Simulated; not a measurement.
# MgNi3Se4: what a guessed cell relaxes into, part 2 of 2

Aim: relax a trial structure of MgNi3Se4 and see where it ends.

DFT PBE, scalar-relativistic, plane waves, PAW. Earlier steps stand in the parts before.

### Step 4. Relaxation on the finer mesh

The end of the coarse run is made exact in the group found at a tolerance of 0.06 Å and reduced to its primitive cell.

input.yaml

```yaml
crystal:
  lattice:
    - [5.1232821368, 0.0, 0.0]
    - [0.0, 5.1232821368, 0.0]
    - [0.0, 0.0, 5.1232821368]
  atoms:
    - { symbol: Mg, position: [0.5, 0.5, 0.5] }
    - { symbol: Ni, position: [0.0, 0.0, 0.5], spin: 0.2 }
    - { symbol: Ni, position: [0.5, 0.0, 0.0], spin: 0.2 }
    - { symbol: Ni, position: [0.0, 0.5, 0.0], spin: 0.2 }
    - { symbol: Se, position: [0.5, 0.5, 0.0] }
    - { symbol: Se, position: [0.0, 0.5, 0.5] }
    - { symbol: Se, position: [0.5, 0.0, 0.5] }
    - { symbol: Se, position: [0.0, 0.0, 0.0] }
basis:
  ecutwfc: 420
kpoints:
  mp_grid: { grid: [8, 8, 8] }
hamiltonian:
  xc: pbe
scf:
  occupations: { method: gaussian, width: 0.1 }
output:
  forces: true
  stress: true
  eigenvalues: true
  populations: true
magnetization:
  spin_polarized: true
relax:
  adjacent_minimum: "off"
  f_tol: 0.01
  max_steps: 80
  cell: { stress_tol: 0.05 }
```

Run with:

```console
$ dft run input.yaml --threads 1 --pin off --max-ram 2560MiB --backend cpu --events-out ev --progress --plain --runs-dir out
```

What it wrote, cut to the lines that bear on the results:

```text
Warning: RAYON_NUM_THREADS=1 ignored (pool sized by the plan → 1); use --threads N
[...]
Pseudopotentials: kind: paw
Pseudopotential: Mg, paw, valence charge 10, recommended cutoff 420 eV (normal), Mg.paw
Pseudopotential: Ni, paw, valence charge 18, recommended cutoff 420 eV (normal), Ni.paw
Pseudopotential: Se, paw, valence charge 16, recommended cutoff 420 eV (normal), Se.paw
Functional definition: PBE
[...]
Crystal: 8 atoms, lattice volume = 134.476 Å³
Basis set: ecut = 420 eV, 2601 PW (Γ), exchange–correlation on 72×72×72 points (8 copies of the dense FFT grid, shifted against one another)
Bands: 78, of which v1, the nominal top of the filled ones, is band 64 counted from 1 (63 counted from 0)
Symmetry: 48 space group operations
Space group: Pm-3m (ITA 221), of the structure as read, at distance tolerance 5.1e-5 Å
Magnetic group: BNS 221.92 (UNI 1594), of the structure as read, at distance tolerance 5.1e-5 Å
k-points: 35 of 512
[...]
Starting moments: Σ|m| = 0.6 μB on 3 of 8 sites
[...]
WARN: the starting moments were not kept: the SCF closed with an absolute magnetisation of 5.7e-7 μB, where they sum to 0.6 μB in size (3 sites). That is at most 0.1 of that sum. Measured as dr2_m measures the in/out step, that magnetisation stands 4.9e-14 eV from none, at or under the [...]
  cell:  # Å, volume = 133.9948 Å³
    - [5.117164382700488, 4.81482486096809e-35, 1.6049416203226965e-35]
    - [4.81482486096809e-35, 5.117164382700488, 0.0]
    - [1.6049416203226965e-35, 0.0, 5.117164382700488]
  atoms:
    - { symbol: Mg, position: [0.5, 0.5, 0.5] }
    - { symbol: Ni, position: [-1.9302806964962465e-46, 1.2464911444383304e-47, 0.5] }
    - { symbol: Ni, position: [0.5, -7.300924082087842e-47, -3.2052462594603133e-47] }
    - { symbol: Ni, position: [-2.04424404277869e-46, 0.5, -3.2052629428414204e-47] }
    - { symbol: Se, position: [0.5, 0.5, 4.2024547727957115e-47] }
    - { symbol: Se, position: [2.635412823268657e-47, 0.5, 0.5] }
    - { symbol: Se, position: [0.5, 7.51454480154196e-47, 0.5] }
    - { symbol: Se, position: [-6.118490817557289e-46, -2.742280517764326e-47, 4.2024558583920845e-47] }
--- Löwdin populations: 8 sites ---
  site symbol       q [e]    m [muB]
     0     Mg      8.5472     0.0000
     1     Ni     17.4574     0.0000
     2     Ni     17.4574     0.0000
     3     Ni     17.4574     0.0000
     4     Se     16.6799     0.0000
     5     Se     16.6799     0.0000
     6     Se     16.6799     0.0000
     7     Se     16.3932     0.0000
  spilling = 0.005058 (of n_electrons = 128.000000)
```

Run time: 6.8 min. Hardware: 1 thread of Intel Xeon at 2.50GHz (Skylake/Cascade Lake), shared host; peak memory 0.84 GiB.

Relaxation path:

```
step  E - E(step 1) (eV/cell)  largest force component (eV/Å)  pressure (GPa)  volume (Å³)
   1                   0.0000                          0.0000           -0.37       134.48
   2                  -0.0007                          0.0000           -0.04       133.99
   3                  -0.0006                          0.0000           -0.04       133.99
```

Step 1 is the start. Step 3 repeats the geometry before it on a plane-wave basis chosen anew for that cell, so its energy need not be comparable with the rows above.

|  | before | after | change |
| --- | --- | --- | --- |
| a (Å) | 5.123 | 5.117 | -0.1 % |
| b (Å) | 5.123 | 5.117 | -0.1 % |
| c (Å) | 5.123 | 5.117 | -0.1 % |
| volume (Å³/atom) | 16.81 | 16.75 | -0.4 % |
| shortest distance (Å) | 2.562 | 2.559 | -0.1 % |
| space group (0.01 Å) | Pm-3m | Pm-3m | same |

Forces and stress were held to the start's 48 operations: a distortion of lower symmetry was not tested.

By site:

```
atom  Löwdin electrons
 Mg1              8.55
 Ni2             17.46
 Ni3             17.46
 Ni4             17.46
 Se5             16.68
 Se6             16.68
 Se7             16.68
 Se8             16.39
```

The Löwdin counts miss 0.65 of the 128 electrons, which the atomic orbitals do not span, so they are no charges.

### Step 5. Summary of results

What follows sums up all 2 parts. Changes of volume or cell count from the first structure of part 1.

```
                              quantity                                                                      value
symmetry at the end (tolerance 0.05 Å)                                                space group Pm-3m (No. 221)
                     conventional cell  a = 5.117 Å, b = 5.117 Å, c = 5.117 Å, α = 90.00°, β = 90.00°, γ = 90.00°
                                volume                                                              16.75 Å³/atom
              energy over the elements                                                              -0.32 eV/atom
                       gap on the mesh                                                               none (metal)
```

What this shows: The space group Pm-3m (No. 221) is kept, and the volume per atom shrinks by 16.3 % from the first guess. A negative formation energy is needed for stability but isn't enough; other structures and compounds were not set against it here. No finished test with a distortion of lower symmetry is shown, so the end may be a saddle point. Other magnetic orders were not searched.
